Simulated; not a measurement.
**GeH3 (doublet): inputs that go wrong at a displaced geometry (v2)**

3 inputs are run for GeH3 (doublet) as typed; the log has to tell whether the result can be used and what must change.

Computed with an electronic-structure code, Gaussian basis. Level: the settings change from run to run.

19 further runs of the same task are left out: 11 that didn't finish, 8 set aside as unsound or not needed.

### Step 1. The geometry

The geometry is a PBE0/def2-TZVP stationary point (not a proven minimum) with its atoms shifted at random (size 0.100 Å). No spin-orbit coupling is included. 

4 atoms, charge 0, spin multiplicity 2.

Atoms are counted from 1 here; the program's logs count them from 0.

Bond lengths: Ge1–H2 1.387 Å, Ge1–H3 1.566 Å, Ge1–H4 1.614 Å. Angles: H2–Ge1–H3 112.4°, H2–Ge1–H4 109.3°, H3–Ge1–H4 109.5°.

### Step 2. Attempt 1

in.yaml reads:

```yaml
crystal:
  periodic: [false, false, false]
  atoms:
    - {symbol: Ge, position_ang: [0.003474, 0.001263, -0.019218]}
    - {symbol: H, position_ang: [1.303572, 0.026528, 0.463679]}
    - {symbol: H, position_ang: [-0.833098, 1.238309, 0.451329]}
    - {symbol: H, position_ang: [-0.720855, -1.355833, 0.469977]}
basis:
  gaussian: {orbitals: def2-mTZVP}
magnetization: {spin_polarized: false, initial_magnetization: 1}
correlation: {method: sc_nevpt2, electrons: valence, active_space: {window: {electrons: 7, orbitals: 4}}}
output: {forces: true}
```

Command:

```console
$ dft run in.yaml --threads 1 --pin off --events-out ev --progress --plain --max-ram 2393MiB
```

The log of the run:

```text
Functional definition: HF
  name "HF"
  cite "Fock, Z. Phys. 61, 126 (1930) doi:10.1007/BF01340294"
  parent pbe
  exchange = exact_x
  correlation = 0
449 factors; integrals over basis functions are off by at most 8.2e-4 eV
mean field evaluation 1: about -56518.7827 eV, gradient 9.1e0 eV
mean field evaluation 2: about -56518.7826 eV, gradient 9.1e0 eV
mean field evaluation 4: about -56519.3103 eV, gradient 2.0e0 eV
mean field evaluation 8: about -56519.3188 eV, gradient 1.5e-3 eV
mean field -56519.31883168 eV, -2077.0466568939 hartree, gradient 1.1e-6 eV, S^2 0.750000; 0 other end points of the search recorded, 0 dependent functions left out
reference -56519.31883168 eV, -2077.0466568939 hartree; 18, 17 occupied and 27, 28 virtual orbitals, 449 factors
state -56519.31883168 eV, -2077.0466568939 hartree
state -56519.31883168 eV, -2077.0466568939 hartree; corrected -56524.32143024 eV, -2077.2304990002 hartree
the calculation of the forces begins
Error: an active orbital is full or empty, and SC-NEVPT2 has no forces then: leave it out of the active space
```

It took 0.51 s on 1 thread of Arm Neoverse V2, shared host.

**Diagnosis.** The run stopped with an error. It says: «an active orbital is full or empty, and SC-NEVPT2 has no forces then: leave it out of the active space». Cure: drop the forces, or choose an active space whose orbitals are all partly filled.

### Step 3. Attempt 2

in.yaml reads:

```yaml
crystal:
  periodic: [false, false, false]
  atoms:
    - {symbol: Ge, position_ang: [0.003474, 0.001263, -0.019218]}
    - {symbol: H, position_ang: [1.303572, 0.026528, 0.463679]}
    - {symbol: H, position_ang: [-0.833098, 1.238309, 0.451329]}
    - {symbol: H, position_ang: [-0.720855, -1.355833, 0.469977]}
basis:
  gaussian: {orbitals: 6-31G}
magnetization: {spin_polarized: false, initial_magnetization: 1}
correlation: {method: sc_nevpt2, electrons: outside_noble_gas, active_space: {window: {electrons: 3, orbitals: 3}, places: [1, 2]}}
accuracy: high
scf: {lower_state_search: light}
```

The command is unchanged.

The log of the run:

```text
Error: invalid value for `correlation.active_space`: name one of window, places and ras
```

Run time: 0.03 s. Hardware: 1 thread of Arm Neoverse V2, shared host.

What is wrong: The run was refused. The active space is defined twice. To mend it, keep one definition.

### Step 4. Attempt 3

in.yaml reads:

```yaml
crystal:
  periodic: [false, false, false]
  atoms:
    - {symbol: Ge, position_ang: [1.353572, 0.326528, 0.513679]}
    - {symbol: H, position_ang: [1.303572, 0.026528, 0.463679]}
    - {symbol: H, position_ang: [-0.833098, 1.238309, 0.451329]}
    - {symbol: H, position_ang: [-0.720855, -1.355833, 0.469977]}
basis:
  gaussian: {orbitals: 6-31G}
magnetization: {spin_polarized: false, initial_magnetization: 1}
correlation: {method: sc_nevpt2, electrons: valence, active_space: {window: {electrons: 3, orbitals: 7}}}
accuracy: high
scf: {lower_state_search: off}
```

The command is unchanged.

The log of the run (excerpt; [...] marks lines left out):

```text
Functional definition: HF
  name "HF"
  cite "Fock, Z. Phys. 61, 126 (1930) doi:10.1007/BF01340294"
  parent pbe
[...]
563 factors; integrals over basis functions are off by at most 4.5e-9 eV
[...]
mean field -56234.42106789 eV, -2066.5768571854 hartree, gradient 2.6e-8 eV, S^2 0.750000; 0 other end points of the search recorded, 0 dependent functions left out
reference -56234.42106789 eV, -2066.5768571854 hartree; 18, 17 occupied and 17, 18 virtual orbitals, 563 factors
state -56236.85528045 eV, -2066.6663128468 hartree
state -56236.85528045 eV, -2066.6663128468 hartree; corrected -56241.53569449 eV, -2066.8383148904 hartree
WARN: 1 active orbitals are nearly empty or full. The corrections depend on them more than the energy does, and are more stable in an active space without them
Total energy: -56241.53569449 eV, -2066.8383148904 hartree
Checks for a lower state left out: stability, starts, cluster_reference, orbital_swaps, neighbouring_geometries, increment
```

Run time: 2.5 s. Hardware: 1 thread of Arm Neoverse V2, shared host.

**Diagnosis.** The run converged, which proves nothing about the input. One atom lies on top of another. The shortest distance is 0.31 Å, against 1.39 Å in the geometry of step 1. Its energy belongs to another geometry. Fix: restore its position.

### Step 5. Summary

| attempt | level | ended | cause | time |
| --- | --- | --- | --- | --- |
| 1 | NEVPT2(7,4)/def2-mTZVP | stopped by an error | an active orbital is full or empty, and SC-NEVPT2 has no forces then: leave it out of the active space | 0.51 s |
| 2 | NEVPT2(3,3)/6-31G | refused | the active space is defined twice | 0.03 s |
| 3 | NEVPT2(3,7)/6-31G | converged | one atom lies on top of another | 2.5 s |

1 stopped by an error, 1 refused, 1 converged. The input that converges on a wrong geometry or spin is the dangerous one: no error points at it, so geometry and ⟨S²⟩ have to be checked.
